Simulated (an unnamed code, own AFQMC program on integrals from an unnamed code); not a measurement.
# ZrS (singlet): quantum Monte Carlo beside coupled cluster at distance Zr1–S2 = 2.907 Å, def2-SVP

Aim: compute ZrS (singlet) with auxiliary-field quantum Monte Carlo on the same integrals as coupled cluster, and set the energies side by side.

Computed with the unnamed code, Gaussian basis, and an in-house AFQMC program on its integrals; all values are calculated. Level: def2-SVP, frozen cores.

To be run: PBE (unrestricted); r2SCAN (unrestricted); PBE0 (unrestricted); B3LYP (unrestricted); wB97M-V (unrestricted); B2PLYP (unrestricted); CCSD(T) on RHF; CCSDT(Q) on RHF; Phaseless AFQMC, CISD trial on RHF; UHF; CCSD(T) on UHF; CCSDT(Q) on UHF; Phaseless AFQMC, CISD trial on UHF.

11 further runs of the same task are left out: 1 for a known fault of the program, 10 that didn't finish.

### 1 The system

The geometry derives from a PBE0/def2-TZVP stationary point (not a proven minimum). One bond is set to the value named and the two fragments are kept rigid. No spin-orbit coupling is included. Elements past krypton take def2 core potentials.

2 atoms, charge 0, spin multiplicity 1.

Atoms are counted from 1 here; the program's logs count them from 0.

Bond lengths: Zr1–S2 2.907 Å.

As a file:

```xyz
2
charge 0, multiplicity 1
Zr    0.0000    0.0000    0.0000
S     0.0000    0.0000    2.9070
```

### 2 PBE (unrestricted)

File in.yaml:

```yaml
crystal:
  periodic: [false, false, false]
  atoms:
    - {symbol: Zr, position_ang: [0.000000, 0.000000, 0.000000]}
    - {symbol: S, position_ang: [0.000000, 0.000000, 2.907000]}
basis:
  gaussian: {orbitals: def2-SVP}
magnetization: {spin_polarized: true, initial_magnetization: 0}
hamiltonian: {xc: {name: PBE}}
output: {orbitals: {seedname: orbitals}}
```

Started as:

```sh
dft run in.yaml --threads 1 --pin off --events-out ev --progress --plain --max-ram 1382MiB
```

What it wrote:

```text
Functional definition: PBE
  name "PBE"
  cite "Perdew, Burke & Ernzerhof, Phys. Rev. Lett. 77, 3865 (1996) doi:10.1103/PhysRevLett.77.3865"
  parent pbe
  parameter kappa = 0.804
  parameter beta = 0.06672455060314922
  exchange = pbe_x(kappa = kappa, mu = beta*pi^2/3)
  correlation = pbe_c(beta = beta)
483 factors; their error is unknown
mean field evaluation 1: about -12096.4983 eV, gradient 2.6e1 eV
mean field evaluation 2: about -11741.1507 eV, gradient 1.4e2 eV
mean field evaluation 4: about -12102.1519 eV, gradient 1.6e1 eV
mean field evaluation 8: about -12102.1521 eV, gradient 1.6e1 eV
mean field evaluation 16: about -12103.8202 eV, gradient 8.8e-1 eV
mean field evaluation 32: about -12104.2326 eV, gradient 2.8e-5 eV
mean field evaluation 64: about -12103.4046 eV, gradient 2.0e0 eV
mean field evaluation 96: about -12103.7488 eV, gradient 2.6e0 eV
mean field evaluation 128: about -12103.2948 eV, gradient 1.9e-5 eV
mean field evaluation 160: about -12104.2326 eV, gradient 1.5e-6 eV
mean field evaluation 192: about -12102.9847 eV, gradient 1.2e0 eV
mean field evaluation 224: about -12102.8073 eV, gradient 4.5e0 eV
mean field evaluation 256: about -12102.9936 eV, gradient 2.7e0 eV
mean field evaluation 288: about -12104.1764 eV, gradient 9.5e-1 eV
mean field -12104.23263783 eV, -444.8223448967 hartree, gradient 4.8e-6 eV, S^2 0.969920; 18 other end points of the search recorded, 0 dependent functions left out
reference -12104.23267557 eV, -444.8223462835 hartree; 14, 14 occupied and 35, 35 virtual orbitals, 483 factors
Total energy: -12104.23267557 eV, -444.8223462835 hartree
```

Run time: 11 s. Hardware: 1 thread of AMD EPYC 9R45 (Zen 5), shared host.

From the report: ⟨S²⟩ of the determinant 0.970 (pure singlet: 0.00). The determinant is far from a pure spin state, so its energy mixes those of several spin states (harmless only where they are near-degenerate, as at dissociation).

### 3 r2SCAN (unrestricted)

Changes to in.yaml since step 2:

```diff
@@ -8,3 +8,2 @@
 magnetization: {spin_polarized: true, initial_magnetization: 0}
-hamiltonian: {xc: {name: PBE}}
-output: {orbitals: {seedname: orbitals}}
+hamiltonian: {xc: {name: r2SCAN}}
```

Launched as before.

What it wrote (excerpt; [...] marks lines left out):

```text
Functional definition: r2SCAN
  name "r2SCAN"
  cite "Furness, Kaplan, Ning, Perdew & Sun, J. Phys. Chem. Lett. 11, 8208 (2020) doi:10.1021/acs.jpclett.0c02405"
  cite "Furness, Kaplan, Ning, Perdew & Sun, J. Phys. Chem. Lett. 11, 9248 (2020) doi:10.1021/acs.jpclett.0c03077"
  parent r2scan
[...]
483 factors; their error is unknown
[...]
mean field -12108.24669598 eV, -444.9698588127 hartree, gradient 1.1e-5 eV, S^2 1.342937; 21 other end points of the search recorded, 0 dependent functions left out
reference -12108.24672681 eV, -444.9698599457 hartree; 14, 14 occupied and 35, 35 virtual orbitals, 483 factors
Total energy: -12108.24672681 eV, -444.9698599457 hartree
```

Run time: 24 s. Hardware: 1 thread of AMD EPYC 9R45 (Zen 5), shared host.

From the report: ⟨S²⟩ of the determinant 1.343 (pure singlet: 0.00). The determinant is far from a pure spin state, so its energy mixes those of several spin states (harmless only where they are near-degenerate, as at dissociation).

### 4 PBE0 (unrestricted)

Changes to in.yaml since step 3:

```diff
@@ -8,2 +8,3 @@
 magnetization: {spin_polarized: true, initial_magnetization: 0}
-hamiltonian: {xc: {name: r2SCAN}}
+hamiltonian: {xc: {name: PBE0}}
+output: {orbitals: {seedname: orbitals}}
```

The command is unchanged.

What it wrote (excerpt; [...] marks lines left out):

```text
Functional definition: PBE0
  name "PBE0"
  cite "Adamo & Barone, J. Chem. Phys. 110, 6158 (1999) doi:10.1063/1.478522"
  cite "Perdew, Burke & Ernzerhof, Phys. Rev. Lett. 77, 3865 (1996) doi:10.1103/PhysRevLett.77.3865"
  parent pbe
[...]
488 factors; integrals over basis functions are off by at most 5.9e-4 eV
[...]
mean field -12103.98016337 eV, -444.8130666313 hartree, gradient 5.9e-6 eV, S^2 1.579947; 16 other end points of the search recorded, 0 dependent functions left out
reference -12103.98019173 eV, -444.8130676737 hartree; 14, 14 occupied and 35, 35 virtual orbitals, 488 factors
Total energy: -12103.98019173 eV, -444.8130676737 hartree
```

Run time: 7.5 s. Hardware: 1 thread of AMD EPYC 9R45 (Zen 5), shared host.

From the report: ⟨S²⟩ of the determinant 1.580 (pure singlet: 0.00). The determinant is far from a pure spin state, so its energy mixes those of several spin states (harmless only where they are near-degenerate, as at dissociation).

### 5 B3LYP (unrestricted)

Changes to in.yaml since step 4:

```diff
@@ -8,3 +8,2 @@
 magnetization: {spin_polarized: true, initial_magnetization: 0}
-hamiltonian: {xc: {name: PBE0}}
-output: {orbitals: {seedname: orbitals}}
+hamiltonian: {xc: {name: B3LYP}}
```

The command is unchanged.

What it wrote (excerpt; [...] marks lines left out):

```text
Functional definition: B3LYP
  name "B3LYP"
  cite "Stephens, Devlin, Chabalowski & Frisch, J. Phys. Chem. 98, 11623 (1994) doi:10.1021/j100096a001"
  cite "Becke, Phys. Rev. A 38, 3098 (1988) doi:10.1103/PhysRevA.38.3098"
  cite "Lee, Yang & Parr, Phys. Rev. B 37, 785 (1988) doi:10.1103/PhysRevB.37.785"
  cite "Vosko, Wilk & Nusair, Can. J. Phys. 58, 1200 (1980) doi:10.1139/p80-159"
[...]
488 factors; integrals over basis functions are off by at most 5.9e-4 eV
[...]
mean field -12109.18003742 eV, -445.0041584781 hartree, gradient 7.5e-6 eV, S^2 1.303301; 22 other end points of the search recorded, 0 dependent functions left out
reference -12109.18023301 eV, -445.0041656659 hartree; 14, 14 occupied and 35, 35 virtual orbitals, 488 factors
Total energy: -12109.18023301 eV, -445.0041656659 hartree
```

It took 13 s on 1 thread of AMD EPYC 9R45 (Zen 5), shared host.

From the report: ⟨S²⟩ of the determinant 1.303 (pure singlet: 0.00). The determinant is far from a pure spin state, so its energy mixes those of several spin states (harmless only where they are near-degenerate, as at dissociation).

### 6 wB97M-V (unrestricted)

Changes to in.yaml since step 5:

```diff
@@ -8,2 +8,3 @@
 magnetization: {spin_polarized: true, initial_magnetization: 0}
-hamiltonian: {xc: {name: B3LYP}}
+hamiltonian: {xc: {name: wB97M-V}}
+output: {orbitals: {seedname: orbitals}}
```

Same command.

What it wrote (excerpt; [...] marks lines left out):

```text
Functional definition: wB97M-V
  name "wB97M-V"
  cite "Mardirossian & Head-Gordon, J. Chem. Phys. 144, 214110 (2016) doi:10.1063/1.4952647"
  cite "Becke, J. Chem. Phys. 107, 8554 (1997) doi:10.1063/1.475007"
  cite "Vydrov & Van Voorhis, J. Chem. Phys. 133, 244103 (2010) doi:10.1063/1.3521275"
  # Of w^i u^j: cxij and so on, Table III.
[...]
  gx(w, u) = 1 - cx + cx01*u + cx10*w
  gss(w, u) = css00 + css04*u^4 + css10*w + css20*w^2 + css43*w^4*u^3
  gos(w, u) = cos00 + cos10*w + (cos20 + cos21*u)*w^2 + (cos60 + cos61*u)*w^6
[...]
      + integral(e_c_pw_mod_opposite_spin*gos(b97_w_opposite, b97_u_opposite)) + vv10(b, c)
488 factors; integrals over basis functions are off by at most 5.9e-4 eV
139 factors; integrals over basis functions are off by at most 6.9e-5 eV
[...]
mean field -12105.04653172 eV, -444.8522549456 hartree, gradient 8.6e-6 eV, S^2 1.582330; 16 other end points of the search recorded, 0 dependent functions left out
reference -12105.04657434 eV, -444.8522565117 hartree; 14, 14 occupied and 35, 35 virtual orbitals, 488 factors
Total energy: -12105.04657434 eV, -444.8522565117 hartree
```

Run time: 62 s. Hardware: 1 thread of AMD EPYC 9R45 (Zen 5), shared host; peak memory 0.31 GiB.

From the report: ⟨S²⟩ of the determinant 1.582 (pure singlet: 0.00). The determinant is far from a pure spin state, so its energy mixes those of several spin states (harmless only where they are near-degenerate, as at dissociation).

### 7 B2PLYP (unrestricted)

Changes to in.yaml since step 6:

```diff
@@ -8,3 +8,3 @@
 magnetization: {spin_polarized: true, initial_magnetization: 0}
-hamiltonian: {xc: {name: wB97M-V}}
-output: {orbitals: {seedname: orbitals}}
+hamiltonian: {xc: {name: B2PLYP}}
+correlation: {electrons: outside_noble_gas}
```

The command is unchanged.

What it wrote (excerpt; [...] marks lines left out):

```text
Functional definition: B2PLYP
  name "B2PLYP"
  cite "Grimme, J. Chem. Phys. 124, 034108 (2006) doi:10.1063/1.2148954"
  cite "Becke, Phys. Rev. A 38, 3098 (1988) doi:10.1103/PhysRevA.38.3098"
  cite "Lee, Yang & Parr, Phys. Rev. B 37, 785 (1988) doi:10.1103/PhysRevB.37.785"
[...]
488 factors; integrals over basis functions are off by at most 5.9e-4 eV
[...]
mean field -12098.40111543 eV, -444.6080404012 hartree, gradient 7.4e-10 eV, S^2 1.812443; 19 other end points of the search recorded, 0 dependent functions left out
9 core orbitals not correlated: weight in the atoms' cores, before any rotation towards them, 1.000 or more for the frozen orbitals, at most 0.000 for the correlated occupied ones
reference -12098.40123835 eV, -444.6080449185 hartree; 5, 5 occupied and 35, 35 virtual orbitals, 488 factors
second order -5.11377060 eV of doubles, -0.00000000 eV of singles
Total energy: -12099.78195641 eV, -444.6587853714 hartree
```

It took 39 s on 1 thread of AMD EPYC 9R45 (Zen 5), shared host.

From the report: ⟨S²⟩ of the determinant 1.812 (pure singlet: 0.00). The determinant is far from a pure spin state, so its energy mixes those of several spin states (harmless only where they are near-degenerate, as at dissociation).

### 8 CCSD(T) on RHF

File in.yaml:

```yaml
crystal:
  periodic: [false, false, false]
  atoms:
    - {symbol: Zr, position_ang: [0.000000, 0.000000, 0.000000]}
    - {symbol: S, position_ang: [0.000000, 0.000000, 2.907000]}
basis:
  gaussian: {orbitals: def2-SVP}
magnetization: {spin_polarized: false}
correlation: {method: ccsd_t, electrons: outside_noble_gas, hamiltonian_folder: ham}
```

The command is unchanged.

What it wrote (excerpt; [...] marks lines left out):

```text
Functional definition: HF
  name "HF"
  cite "Fock, Z. Phys. 61, 126 (1930) doi:10.1007/BF01340294"
  parent pbe
[...]
488 factors; integrals over basis functions are off by at most 5.9e-4 eV
[...]
mean field -12075.34401337 eV, -443.7607075293 hartree, gradient 2.3e-6 eV, S^2 0.000000; 18 other end points of the search recorded, 0 dependent functions left out; unrestricted orbitals would lower it
[...]
determinant -12075.34401337 eV, -443.7607075293 hartree, with singles and doubles -12081.79319222 eV, -443.9977104804 hartree
determinant -12075.14945227 eV, -443.7535575408 hartree, with singles and doubles -12080.91416784 eV, -443.9654069302 hartree
determinant -12074.82600272 eV, -443.7416709890 hartree, with singles and doubles -12080.98893309 eV, -443.9681545025 hartree
determinant -12074.25347736 eV, -443.7206310701 hartree, with singles and doubles -12080.08350671 eV, -443.9348806969 hartree
[...]
determinant -12071.98462260 eV, -443.6372521953 hartree, with singles and doubles -12077.31398210 eV, -443.8331025447 hartree
determinant -12068.12639158 eV, -443.4954648207 hartree, with singles and doubles -12073.37028939 eV, -443.6881745108 hartree
unrestricted determinant -12077.81227989 eV, -443.8514146509 hartree, S^2 1.8943
9 core orbitals not correlated: weight in the atoms' cores, before any rotation towards them, 0.999 or more for the frozen orbitals, at most 0.000 for the correlated occupied ones
reference -12075.34401337 eV, -443.7607075293 hartree; 5, 5 occupied and 35, 35 virtual orbitals, 488 factors
second order -5.49937497 eV of doubles, -0.00000000 eV of singles
cycle   1  -6.46339447 eV  change   -1.4e-2 eV  update   2.4e-2
[...]
cycle  18  -6.56763609 eV  change   -3.5e-6 eV  update   2.2e-6
perturbative correction -0.89735996 eV, -0.0329773704 hartree
WARN: the results are in doubt because among natural orbitals full CI differs from the method by -0.096 eV
Total energy: -12082.80900942 eV, -444.0350410741 hartree
In doubt: among natural orbitals full CI differs from the method by -0.096 eV
```

Wall time 8 s (1 thread of AMD EPYC 9R45 (Zen 5), shared host).

From the report: correlation -7.4650 eV; T1 0.141; largest double amplitude 0.15. Mind the lines of doubt at the end of the log.

This run also writes the integrals to the folder ham.

### 9 CCSDT(Q) on RHF

Changes to in.yaml since step 8:

```diff
@@ -8,2 +8,2 @@
 magnetization: {spin_polarized: false}
-correlation: {method: ccsd_t, electrons: outside_noble_gas, hamiltonian_folder: ham}
+correlation: {method: ccsdt_q, electrons: outside_noble_gas}
```

The command is unchanged.

What it wrote (excerpt; [...] marks lines left out):

```text
Functional definition: HF
  name "HF"
  cite "Fock, Z. Phys. 61, 126 (1930) doi:10.1007/BF01340294"
  parent pbe
[...]
819 factors; integrals over basis functions are off by at most 2.2e-7 eV
[...]
mean field -12075.34406406 eV, -443.7607093921 hartree, gradient 5.3e-6 eV, S^2 0.000000; 16 other end points of the search recorded, 0 dependent functions left out; unrestricted orbitals would lower it
[...]
determinant -12075.34406406 eV, -443.7607093921 hartree, with singles and doubles -12081.79324653 eV, -443.9977124763 hartree
determinant -12075.14954592 eV, -443.7535609821 hartree, with singles and doubles -12080.91427229 eV, -443.9654107687 hartree
determinant -12074.82607188 eV, -443.7416735305 hartree, with singles and doubles -12080.98933392 eV, -443.9681692328 hartree
determinant -12074.25353665 eV, -443.7206332489 hartree, with singles and doubles -12080.08357415 eV, -443.9348831753 hartree
[...]
determinant -12071.98467542 eV, -443.6372541366 hartree, with singles and doubles -12077.33457722 eV, -443.8338594013 hartree
determinant -12068.12652082 eV, -443.4954695700 hartree, with singles and doubles -12073.37041687 eV, -443.6881791954 hartree
unrestricted determinant -12077.81231815 eV, -443.8514160569 hartree, S^2 1.8943
9 core orbitals not correlated: weight in the atoms' cores, before any rotation towards them, 0.999 or more for the frozen orbitals, at most 0.000 for the correlated occupied ones
reference -12075.34406406 eV, -443.7607093921 hartree; 5, 5 occupied and 35, 35 virtual orbitals, 819 factors
second order -5.49940888 eV of doubles, -0.00000000 eV of singles
cycle   1  -5.48619241 eV  change    1.3e-2 eV  update   2.5e-1
[...]
cycle  38  -7.63704810 eV  change   -3.9e-7 eV  update   1.1e-6
perturbative correction -1.32946128 eV, -0.0488568008 hartree
WARN: the results are in doubt because among natural orbitals full CI differs from the method by +0.803 eV
Total energy: -12084.31057344 eV, -444.0902225339 hartree
In doubt: among natural orbitals full CI differs from the method by +0.803 eV
```

Wall time 16 s (1 thread of AMD EPYC 9R45 (Zen 5), shared host).

From the report: correlation -8.9665 eV; T1 0.207; largest double amplitude 0.19. Mind the lines of doubt at the end of the log.

### 10 Phaseless AFQMC, CISD trial on RHF

It reads the integrals that the CCSD(T) run on this determinant wrote.

Started as:

```sh
afqmc ham --method phaseless --trial cisd --walkers 60 --populations 1 --least-time 40 --time-step 0.005 --steps-per-block 50 --equilibration-blocks 40 --max-blocks 300 --target-error 0.00076 --factor-cut 1e-05 --seed 5203 --release-times 0.24,0.6,1.2,2,3,4.2 --release-step 0.04 --release-every 4 --taylor-order 6
```

What it wrote:

```text
orbitals 40  electrons 5 5  factors 305 of 488
reference energy -443.76070753 Eh
CCSD correlation -0.24135634 Eh in 24 cycles, weight of the determinant in the CISD state 0.5274
energy of the start -444.002064 Eh
 block  time / (1/Eh)  mean weight  energy / Eh
     1     0.250  0.9999  -443.999684
     2     0.500  0.9981  -444.001694
     3     0.750  0.9994  -444.002560
     4     1.000  0.9993  -444.008070
     5     1.250  1.0010  -444.009443
     6     1.500  0.9976  -444.013259
     7     1.750  0.9998  -444.012759
     8     2.000  1.0003  -444.017080
     9     2.250  1.0002  -444.030768
    10     2.500  1.0011  -444.037274
    17     4.250  0.9988  -444.037284
    25     6.250  0.9989  -444.065160
    33     8.250  1.0005  -444.021653
    41    10.250  1.0001  -444.027045
    49    12.250  1.0011  -444.031448
    57    14.250  1.0001  -444.021766
    65    16.250  0.9984  -444.019756
    73    18.250  0.9954  -444.032540
    81    20.250  1.0022  -444.025819
    89    22.250  0.9980  -444.045839
    97    24.250  0.9992  -444.035054
   105    26.250  1.0033  -444.021787
   113    28.250  1.0009  -444.043922
   121    30.250  0.9999  -444.010993
   129    32.250  1.0009  -444.057115
   137    34.250  1.0002  -444.041795
   145    36.250  0.9993  -444.030719
   153    38.250  1.0020  -444.010198
   161    40.250  0.9980  -444.005778
   169    42.250  0.9993  -444.031604
   177    44.250  0.9974  -444.006492
   185    46.250  0.9982  -444.014163
   193    48.250  0.9984  -444.028110
   201    50.250  0.9980  -444.031675
   209    52.250  1.0007  -444.039360
   217    54.250  0.9992  -444.035673
   225    56.250  0.9998  -444.016895
   233    58.250  0.9984  -444.107936
   241    60.250  0.9977  -444.072888
   249    62.250  1.0016  -444.019312
   257    64.250  0.9993  -444.035658
   265    66.250  0.9990  -443.990083
   273    68.250  1.0003  -444.033718
   281    70.250  1.0019  -444.070481
   289    72.250  1.0016  -444.028393
   297    74.250  0.9993  -443.990364
   305    76.250  1.0011  -444.007070
   313    78.250  1.0023  -443.987346
   321    80.250  1.0002  -444.042615
   329    82.250  0.9994  -444.009117
   337    84.250  1.0023  -444.028064
blocks merged  error / Eh  count
     1  0.001378  300
     2  0.001685  150
     4  0.002051  75
     8  0.002463  37
    16  0.002601  18
    32  0.003239  9
released: time / (1/Eh)  energy / Eh  error  mean overlap
  0.24  -444.022821  0.003744  0.9974
  0.60  -444.027271  0.004712  0.9859
  1.20  -444.045486  0.006663  0.9694
  2.00  -444.027419  0.010241  1.0023
  3.00  -443.993667  0.028880  0.9837
  4.20  -444.054246  0.096835  0.8960
energy -444.024964 +/- 0.002601 Eh
```

Energy -12082.5348 ± 0.0708 eV. The run doesn't count as converged. Caveats: constraint bias not in the error; error above the target; large difference. The error still grows with block length (0.0670 to 0.0881 eV), so the bar may be too small.

### 11 UHF

File in.yaml:

```yaml
crystal:
  periodic: [false, false, false]
  atoms:
    - {symbol: Zr, position_ang: [0.000000, 0.000000, 0.000000]}
    - {symbol: S, position_ang: [0.000000, 0.000000, 2.907000]}
basis:
  gaussian: {orbitals: def2-SVP}
magnetization: {spin_polarized: true, initial_magnetization: 0}
hamiltonian: {xc: hf}
output: {orbitals: {seedname: orbitals}}
```

Started as:

```sh
dft run in.yaml --threads 1 --pin off --events-out ev --progress --plain --max-ram 1382MiB
```

What it wrote (excerpt; [...] marks lines left out):

```text
Functional definition: HF
  name "HF"
  cite "Fock, Z. Phys. 61, 126 (1930) doi:10.1007/BF01340294"
  parent pbe
[...]
488 factors; integrals over basis functions are off by at most 5.9e-4 eV
[...]
mean field -12077.81227990 eV, -443.8514146510 hartree, gradient 2.2e-6 eV, S^2 1.894292; 27 other end points of the search recorded, 0 dependent functions left out
reference -12077.81227990 eV, -443.8514146510 hartree; 14, 14 occupied and 35, 35 virtual orbitals, 488 factors
Total energy: -12077.81227990 eV, -443.8514146510 hartree
```

Run time: 4 s. Hardware: 1 thread of AMD EPYC 9R45 (Zen 5), shared host.

From the report: ⟨S²⟩ of the determinant 1.894 (pure singlet: 0.00). The determinant is far from a pure spin state, so its energy mixes those of several spin states (harmless only where they are near-degenerate, as at dissociation).

[end of part 1 of 2]
